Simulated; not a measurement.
# SnSb: stress in a strained cell

SnSb is deformed so: equal xx and yy strain of +1 %. What stress and forces result, by LAPW, PAW and all-electron datasets made for the crystal?

Method: DFT LDA, scalar-relativistic.

### 1 Starting point

Symmetry: Fm-3m, No. 225, cubic system. Conventional cell: a = 6.130 Å, b = 6.130 Å, c = 6.130 Å, α = 90.00°, β = 90.00°, γ = 90.00°. Around Sn (site symmetry m-3m) lie 6 Sb at 3.06 Å. Sb (site symmetry m-3m) is surrounded by 6 Sn at 3.06 Å.

Coordinates:

```
Sn Sb
1.0
     0.00000    3.06500    3.06500
     3.06500    0.00000    3.06500
     3.06500    3.06500    0.00000
Sn Sb
1 1
Direct
  0.00000 0.00000 0.00000
  0.50000 0.50000 0.50000
```

Atoms are numbered in the order of the input: Sn1, Sb2.

### 2 After the deformation

Space group Fm-3m before, I4/mmm after.

### 3 All-electron LAPW

Input file input.yaml:

```yaml
crystal:
  lattice:
    - [0.0, 3.09565, 3.065]
    - [3.09565, 0.0, 3.065]
    - [3.09565, 3.09565, 0.0]
  atoms:
    - { symbol: Sn, position: [0.0, 0.0, 0.0] }
    - { symbol: Sb, position: [0.5, 0.5, 0.5] }
kpoints:
  mp_grid: { grid: [9, 9, 9] }
  band_path:
    path:
      - [0.0, 0.0, 0.0]
      - [0.0, 0.5, 0.5]
      - [0.25, 0.75, 0.5]
      - [0.0, 0.5, 0.0]
      - [0.0, 0.0, 0.0]
      - [0.5, 0.5, 0.0]
      - [0.3775125, 0.6224875, 0.0]
      - [-0.3775125, 0.3775125, 0.0]
      - [0.0, 0.0, 0.0]
    npoints: 5
scf:
  occupations: { method: fermi_dirac, width: 0.03 }
hamiltonian:
  xc: lda
  pseudopotentials: { kind: all_electron, lapw: { basis_error: 0.001 } }
output:
  forces: true
  stress: true
  eigenvalues: true
```

On the command line:

```console
dft run input.yaml --threads 1 --pin off --max-ram 3072MiB --backend cpu --events-out ev --progress --plain --runs-dir out
```

Output:

```text
LAPW: plane waves up to 7.294 Å⁻¹, error target 1.0e-3 eV per atom; small_component_spin mean_spin; Sn in spheres of 1.539 Å, 22 of its electrons in bands, Dirac shells []; Sb in spheres of 1.526 Å, 23 of its electrons in bands, Dirac shells []
Engine: dft
Pseudopotentials: kind: all_electron
Pseudopotential: Sn, LAPW, valence charge 22, Koelling and Harmon's equation, gaussian nucleus
Pseudopotential: Sb, LAPW, valence charge 23, Koelling and Harmon's equation, gaussian nucleus
Functional definition: SPW92
  exchange = slater_x
  correlation = pw_c
Crystal: 2 atoms, lattice volume = 58.744 Å³
Basis set: ecut = 202.70116153004784 eV, 379 PW (Γ), exchange–correlation at level 2
Bands: 27, of which v1, the nominal top of the filled ones, is band 23 counted from 1 (22 counted from 0)
Symmetry: 16 space group operations
Space group: I4/mmm (ITA 139), of the structure as read, at distance tolerance 3.9e-5 Å
k-points: 75 of 729
Non-local potential: Sn, projectors of the file, none
Non-local potential: Sb, projectors of the file, none
Initial density: superposition of atomic densities (chi_scale 0.1, normalization cell, long waves kept (reshape's long-wave potential 0.00 eV rms))
Initial wavefunctions: plane waves of lowest kinetic energy (no species holds an atomic orbital)
Functional: x = slater, c = lda
iter 1 solved again at ethr=1.58e-4 eV; its pass at ethr=1.00e-1 eV (dr2=7.13e-2 eV) is discarded
SCF iter   1: F=—  HF=-344164.633749 eV  |F-HF|=—  |Δ(HF+E_count)|=         —  Δρ=1.02e-2  dr2=7.18e-2  ethr=1.58e-4  ⟨swp⟩=3.0  Hψ=13459  notcnv=0
preconditioner: auto → Kerker (q_TF=auto, 2.610 Å⁻¹)  [metal: Δε(μ)=0.019 eV  Ē_g=17.245 eV  σ=0.030 eV  W_gap=0.15  n_scr=14 (ndim 8)  ℏωp=21.1 eV  f_vac=0.009  D(μ)=1.88/eV (n_scr^D=14)]
SCF iter   2: F=—  HF=-344164.607777 eV  |F-HF|=—  |Δ(HF+E_count)|=   2.60e-2  Δρ=6.59e-3  dr2=3.16e-2  ethr=1.58e-4  ⟨swp⟩=2.0  Hψ=6394  notcnv=0
SCF iter   3: F=—  HF=-344164.604789 eV  |F-HF|=—  |Δ(HF+E_count)|=   2.99e-3  Δρ=3.43e-3  dr2=1.04e-2  ethr=7.03e-5  ⟨swp⟩=2.0  Hψ=6075  notcnv=0
SCF iter   4: F=—  HF=-344164.603764 eV  |F-HF|=—  |Δ(HF+E_count)|=   1.03e-3  Δρ=1.22e-3  dr2=1.66e-3  ethr=2.30e-5  ⟨swp⟩=2.0  Hψ=6078  notcnv=0
iter 5 solved again at ethr=3.63e-7 eV; its pass at ethr=3.70e-6 eV (dr2=1.64e-4 eV) is discarded
SCF iter   5: F=—  HF=-344164.603475 eV  |F-HF|=—  |Δ(HF+E_count)|=   2.89e-4  Δρ=4.01e-4  dr2=1.64e-4  ethr=3.63e-7  ⟨swp⟩=2.0  Hψ=10251  notcnv=0
SCF iter   6: F=—  HF=-344164.603416 eV  |F-HF|=—  |Δ(HF+E_count)|=   5.91e-5  Δρ=2.53e-4  dr2=4.58e-5  ethr=3.63e-7  ⟨swp⟩=2.0  Hψ=6075  notcnv=0
SCF iter   7: F=—  HF=-344164.603421 eV  |F-HF|=—  |Δ(HF+E_count)|=   5.05e-6  Δρ=8.25e-5  dr2=5.78e-6  ethr=1.02e-7  ⟨swp⟩=2.0  Hψ=6075  notcnv=0
SCF iter   8: F=—  HF=-344164.603422 eV  |F-HF|=—  |Δ(HF+E_count)|=   8.75e-7  Δρ=1.86e-5  dr2=3.70e-7  ethr=1.28e-8  ⟨swp⟩=2.0  Hψ=6075  notcnv=0
SCF iter   9: F=-344164.603422 eV  HF=-344164.603422 eV  |F-HF|=1.45e-8  |Δ(HF+E_count)|=   6.50e-8  Δρ=7.00e-6  dr2=4.96e-8  ethr=8.22e-10  ⟨swp⟩=2.0  Hψ=6075  notcnv=0
SCF 1 converged in 9 iterations: F = -344164.603422 eV  dr2 = 4.96e-8
NSCF: frozen V_eff on 41 k-points
SCF converged after 9 iterations
Free energy (F): -344164.603422 eV
Harris-Foulkes:  -344164.603422 eV  (|F-HF|=1.45e-8)
Internal energy: -344164.597872 eV  (E = F + TS)
E sigma→0 (E₀):  -344164.600647 eV
Entropy (-TS):   -0.005550 eV (-2.775 meV/atom)
Fermi energy:    12.126567 eV
--- Per-component energies (eV) ---
  E_band       = -1628.199926
  E_kinetic    = 362246.779868
  E_xc         = -8844.193865
  E_electrostatic = -697567.183875  (all electrons and nuclei)
  E_smearing   = -0.005550  (= −TS)
  E_closure    = 0.000000  (closes the sum)
  E_atoms      = -344155.325051  (free atoms, spherical and without spin; not in F)
  Σ components = -344164.603422   (vs F -344164.603422, Δ=0.00e0)
  Basis errors (estimates in eV, not in F): energy 3.3e-4 per atom: plane waves 3.2e-4 (1.7e-4 summed), levels above the bands 4.6e-83, relativity 2.6e-9, radial functions 6.5e-6, core shells 2.0e-9; eigenvalues (radial functions only) 1.0e-6; not estimated: angular momenta, meshes, grids; target (lapw.basis_error) 1.0e-3; muffin-tin radii Sn 1.539 Å, Sb 1.526 Å
--- Forces (eV/Å), atoms counted from 1 ---
  atom   1  Sn    -0.00000000     0.00000000    -0.00000000
  atom   2  Sb     0.00000000    -0.00000000     0.00000000
  max |Σ_I F_I| component: 5.52e-30 eV/Å
--- Stress (GPa, compression-positive) ---
       -3.618700       0.000000       0.000000
        0.000000      -3.618700      -0.000000
        0.000000      -0.000000      -2.963033
  P = ⅓ Tr σ = -3.4001 GPa (-34.001 kbar)
--- Band table (eV; the first three rows and the last of 75) ---
  k-point 0: bands = ["-131.3060", "-116.7653", "-84.4328", "-84.4291", "-84.4291", "-72.6830", "-72.6830", "-72.6818", "-16.4858", "-16.4792", "-16.4706", "-16.4706", "-16.4663", "-9.1207", "-9.1191", "-9.1081", "-9.1081", "-9.1069", "0.5456", "9.4276", "11.3067", "11.4425", "11.4425", "16.5172", "16.5172", "16.8031", "17.6728"]
  k-point 1: bands = ["-131.3060", "-116.7653", "-84.4328", "-84.4291", "-84.4291", "-72.6830", "-72.6830", "-72.6818", "-16.4855", "-16.4789", "-16.4704", "-16.4703", "-16.4660", "-9.1221", "-9.1203", "-9.1078", "-9.1073", "-9.1063", "0.6810", "8.5571", "11.3770", "11.4581", "11.9860", "15.9084", "15.9712", "16.2220", "17.5167"]
  k-point 2: bands = ["-131.3060", "-116.7653", "-84.4328", "-84.4291", "-84.4291", "-72.6830", "-72.6830", "-72.6818", "-16.4849", "-16.4783", "-16.4698", "-16.4693", "-16.4653", "-9.1258", "-9.1236", "-9.1074", "-9.1050", "-9.1043", "1.0820", "7.0709", "11.4810", "11.5298", "12.6370", "14.8329", "14.9254", "15.2563", "17.8615"]
  k-point 74: bands = ["-131.3060", "-116.7653", "-84.4328", "-84.4291", "-84.4291", "-72.6830", "-72.6830", "-72.6818", "-16.4869", "-16.4766", "-16.4676", "-16.4653", "-16.4652", "-9.1468", "-9.1148", "-9.1112", "-9.0950", "-9.0946", "3.1335", "6.0411", "7.2586", "9.4595", "9.6508", "15.2002", "18.1130", "18.3407", "20.7875"]
```

It took 26 s on 1 thread of Arm Neoverse V2, shared host; peak memory 0.41 GiB.

This run gives: pressure -3.40 GPa; no gap.

### 4 Frozen-core PAW

Input file input.yaml:

```yaml
crystal:
  lattice:
    - [0.0, 3.09565, 3.065]
    - [3.09565, 0.0, 3.065]
    - [3.09565, 3.09565, 0.0]
  atoms:
    - { symbol: Sn, position: [0.0, 0.0, 0.0] }
    - { symbol: Sb, position: [0.5, 0.5, 0.5] }
kpoints:
  mp_grid: { grid: [9, 9, 9] }
scf:
  occupations: { method: fermi_dirac, width: 0.03 }
hamiltonian:
  xc: lda
  pseudopotentials: { kind: paw }
output:
  forces: true
  stress: true
  eigenvalues: true
  efg: { contact_densities: true }
  write_density: true
  write_potential: true
  elf: true
  volumetric_format: npy
```

On the command line:

```console
dft run input.yaml --threads 1 --pin off --max-ram 3072MiB --backend cpu --events-out ev --progress --plain --runs-dir out
```

Output:

```text
Sn, Sb: output.efg is read without spin–orbit coupling, which moves field gradients at and beside such atoms by some per cent and up to a factor of two; PAW files take it under magnetization.noncollinear and magnetization.spin_orbit
[... 1 set-up line as earlier in the session ...]
Pseudopotentials: kind: paw
Pseudopotential: Sn, paw, valence charge 14, recommended cutoff 420 eV (normal)
Pseudopotential: Sb, paw, valence charge 15, recommended cutoff 420 eV (normal)
[... 3 set-up lines as earlier in the session ...]
Crystal: 2 atoms, lattice volume = 58.744 Å³
Basis set: ecut = 420 eV, 1155 PW (Γ)
Bands: 19, of which v1, the nominal top of the filled ones, is band 15 counted from 1 (14 counted from 0)
[... 2 set-up lines as earlier in the session ...]
k-points: 75 of 729
Non-local potential: Sn, projectors of the file, l = 0: 2, l = 1: 2, l = 2: 2, l = 3: 2
Non-local potential: Sb, projectors of the file, l = 0: 2, l = 1: 2, l = 2: 2, l = 3: 2
PAW form: soft (Blöchl's): semilocal exchange-correlation on the pseudo side does not see the compensation charge
PAW frozen core: Sn, regenerated for the run's functional, and the local potential with it (the file was generated under x = pbe(κ = 0.804, μ = 0.2195149727645171), c = pbe(β = 0.06672455060314922))
PAW frozen core: Sb, regenerated for the run's functional, and the local potential with it (the file was generated under x = pbe(κ = 0.804, μ = 0.2195149727645171), c = pbe(β = 0.06672455060314922))
PAW one-centre angular grid: Sn, 590 points (default); XC on 64 Gauss nodes
PAW one-centre angular grid: Sb, 590 points (default); XC on 64 Gauss nodes
Initial density: superposition of atomic densities (neutral atoms: chi_scale 0, normalization atom), corrected by the library's trained network
Initial wavefunctions: pseudopotential atomic-orbital guess
[... 1 set-up line as earlier in the session ...]
SCF iter   1: F=—  HF=-12215.349338 eV  |F-HF|=—  |Δ(HF+E_count)|=         —  Δρ=6.21e-3  dr2=9.41e-3  ethr=1.77e-3  ⟨swp⟩=6.6  Hψ=7649  notcnv=0
preconditioner: auto → Kerker (q_TF=auto, 2.425 Å⁻¹)  [metal: Δε(μ)=0.035 eV  Ē_g=8.786 eV  σ=0.030 eV  W_gap=0.29  n_scr=14 (ndim 8)  ℏωp=14.5 eV  f_vac=0.001  D(μ)=1.97/eV (n_scr^D=14)]
SCF iter   2: F=—  HF=-12215.344104 eV  |F-HF|=—  |Δ(HF+E_count)|=   5.23e-3  Δρ=3.30e-3  dr2=2.78e-3  ethr=3.25e-5  ⟨swp⟩=2.6  Hψ=2839  notcnv=0  defer=6
SCF iter   3: F=—  HF=-12215.343168 eV  |F-HF|=—  |Δ(HF+E_count)|=   9.36e-4  Δρ=3.81e-4  dr2=9.99e-5  ethr=9.57e-6  ⟨swp⟩=2.0  Hψ=2290  notcnv=0  defer=6
SCF iter   4: F=—  HF=-12215.343125 eV  |F-HF|=—  |Δ(HF+E_count)|=   4.24e-5  Δρ=2.01e-4  dr2=2.01e-5  ethr=3.45e-7  ⟨swp⟩=2.0  Hψ=2512  notcnv=0  defer=6
SCF iter   5: F=—  HF=-12215.343119 eV  |F-HF|=—  |Δ(HF+E_count)|=   6.10e-6  Δρ=4.66e-5  dr2=1.57e-6  ethr=6.92e-8  ⟨swp⟩=2.4  Hψ=2480  notcnv=0  defer=6
SCF iter   6: F=—  HF=-12215.343118 eV  |F-HF|=—  |Δ(HF+E_count)|=   5.86e-7  Δρ=1.12e-5  dr2=1.20e-7  ethr=5.43e-9  ⟨swp⟩=2.6  Hψ=2069  notcnv=0  defer=6
SCF iter   7: F=-12215.343118 eV  HF=-12215.343118 eV  |F-HF|=4.48e-9  |Δ(HF+E_count)|=   3.84e-8  Δρ=4.04e-6  dr2=7.06e-9  ethr=3.45e-10  ⟨swp⟩=9.5  Hψ=10185  notcnv=0
SCF 1 converged in 7 iterations: F = -12215.343118 eV  dr2 = 7.06e-9
SCF converged after 7 iterations
Free energy (F): -12215.343118 eV
Harris-Foulkes:  -12215.343118 eV  (|F-HF|=4.48e-9)
Internal energy: -12215.337569 eV  (E = F + TS)
E sigma→0 (E₀):  -12215.340344 eV
Entropy (-TS):   -0.005549 eV (-2.775 meV/atom)
Fermi energy:    9.405618 eV
--- Per-component energies (eV) ---
  E_band       = -268.647802
  E_kinetic    = 395.537076
  E_local      = -2495.710753  (includes V_loc(G=0)·N_el)
  E_nonlocal   = 338.386270
  E_hartree    = 1269.507141
  E_xc         = -516.790176
  E_vxc        = -195.791524  (∫ρ·V_xc dr)
  E_paw        = -8421.227735  (= ΣΔE_a)
  E_vpaw       = -850.086545  (= ΣTr[D̂ρ^β])
  E_aug_tail   = -0.000003  (compensation charges beyond the density's cutoff)
  E_ewald      = -2786.023111
  E_core_change = 0.983722  (= ΣΔE_core)
  E_smearing   = -0.005549  (= −TS)
  E_closure    = 0.000000  (closes the sum)
  Σ components = -12215.343118   (vs F -12215.343118, Δ=0.00e0)
--- Forces (eV/Å), atoms counted from 1 ---
  atom   1  Sn    -0.00000000     0.00000000    -0.00000000
  atom   2  Sb     0.00000000     0.00000000     0.00000000
  max |Σ_I F_I| component: 8.84e-29 eV/Å
--- Stress (GPa, compression-positive) ---
       -3.640577       0.000000       0.000000
        0.000000      -3.640577       0.000000
        0.000000       0.000000      -2.985432
  P = ⅓ Tr σ = -3.4222 GPa (-34.222 kbar)
--- PAW observables at the nuclei: V_zz in 10²¹ V/m², potentials from the cell's mean, atoms counted from 1 ---
  atom   1  Sn V_zz =    -0.700855   η = 0.0000   by run symmetry: allowed
            electrostatic potential = -8172.984994 V   contact ρ = 1231492.535349 e/Å³
  atom   2  Sb V_zz =    +0.819696   η = 0.0000   by run symmetry: allowed
            electrostatic potential = -8409.760629 V   contact ρ = 1344765.217249 e/Å³
--- Band table (eV; the first three rows and the last of 75) ---
  k-point 0: bands = ["-19.2285", "-19.2213", "-19.2135", "-19.2135", "-19.2087", "-11.8561", "-11.8545", "-11.8438", "-11.8438", "-11.8427", "-2.1754", "6.7042", "8.5865", "8.7224", "8.7224", "13.7981", "13.7981", "14.0840", "14.9496"]
  k-point 1: bands = ["-19.2282", "-19.2211", "-19.2132", "-19.2131", "-19.2085", "-11.8574", "-11.8557", "-11.8435", "-11.8430", "-11.8421", "-2.0400", "5.8350", "8.6567", "8.7379", "9.2645", "13.1884", "13.2512", "13.5021", "14.7952"]
  k-point 2: bands = ["-19.2276", "-19.2205", "-19.2126", "-19.2121", "-19.2077", "-11.8611", "-11.8590", "-11.8431", "-11.8407", "-11.8401", "-1.6389", "4.3498", "8.7605", "8.8094", "9.9145", "12.1123", "12.2047", "12.5356", "15.1408"]
  k-point 74: bands = ["-19.2296", "-19.2188", "-19.2100", "-19.2082", "-19.2081", "-11.8820", "-11.8502", "-11.8470", "-11.8308", "-11.8304", "0.4124", "3.3200", "4.5386", "6.7394", "6.9304", "12.4786", "15.3931", "15.6210", "18.0693"]
```

Run time: 7.8 s. Hardware: 1 thread of Arm Neoverse V2, shared host; peak memory 0.42 GiB.

In short: pressure -3.42 GPa; no gap; Vzz Sn1 -0.70 (η = 0.00), Sb2 0.82 (η = 0.00) (10²¹ V/m²).

The fields are shown in the conventional cell of this run's space group, carried over from its grid by interpolation.

Density in a lattice plane of the grid's cell (edges 4.38 and 6.13 Å, at 0.000 of the third edge), which holds Sn and Sb.

Values in e/Å³, 12 rows by 8 columns:
```
 5.33  1.72  0.26  0.08  0.05  0.08  0.26  1.72
 0.50  0.31  0.12  0.05  0.03  0.05  0.12  0.31
 0.25  0.18  0.08  0.04  0.03  0.04  0.08  0.18
 0.54  0.35  0.14  0.05  0.03  0.05  0.14  0.35
 5.83  1.59  0.30  0.09  0.05  0.09  0.30  1.59
23.05  4.69  0.42  0.11  0.06  0.11  0.42  4.69
 5.83  1.59  0.30  0.09  0.05  0.09  0.30  1.59
 0.54  0.35  0.14  0.05  0.03  0.05  0.14  0.35
 0.25  0.18  0.08  0.04  0.03  0.04  0.08  0.18
 0.50  0.31  0.12  0.05  0.03  0.05  0.12  0.31
 5.33  1.72  0.26  0.08  0.05  0.08  0.26  1.72
16.53  4.48  0.39  0.10  0.06  0.10  0.39  4.48
```
Columns run along the first of these edges and rows up along the second, over one cell in 8 and 12 even steps from the bottom left corner. Atoms in the plane (fractional): Sn at (0.00, 0.00), Sb at (0.00, 0.50).

ELF in the same plane.

Ten even steps from ' ' (0.00) to '@' (0.53):
```
    ::++****++--::..::--++****++::  
::--++******==::......::==******++--
**********++--....  ....--++********
######**++--....      ....--++**####
@@@@%%##++--..          ..--++##%%@@
@@@@@@@@##==::..      ..::==##@@@@@@
######%%@@##==::..  ..::==##@@%%####
::--++##%%@@**--......--**@@%%##++--
    ::++##%%%%==::..::==%%%%##++::  
    ..==##%%%%++::..::++%%%%##==..  
    ::++##%%%%==::..::==%%%%##++::  
::--++##%%@@**--......--**@@%%##++--
######%%@@##==::..  ..::==##@@%%####
@@@@@@@@##==::..      ..::==##@@@@@@
@@@@%%##++--..          ..--++##%%@@
######**++--....      ....--++**####
**********++--....  ....--++********
::--++******==::......::==******++--
    ::++****++--::..::--++****++::  
    ..==****++--::..::--++****==..  
```
Columns run along the first of these edges and rows up along the second, over one cell in 18 and 20 even steps from the bottom left corner. Atoms in the plane (fractional): Sn at (0.00, 0.00), Sb at (0.00, 0.50).

Both are smooth fields of the valence electrons: close to the nuclei they are not physical.

The highest ELF values outside the cores: 0.57 on the Sb–Sn line, 1.4 Å from Sb.

[end of part 1 of 2]
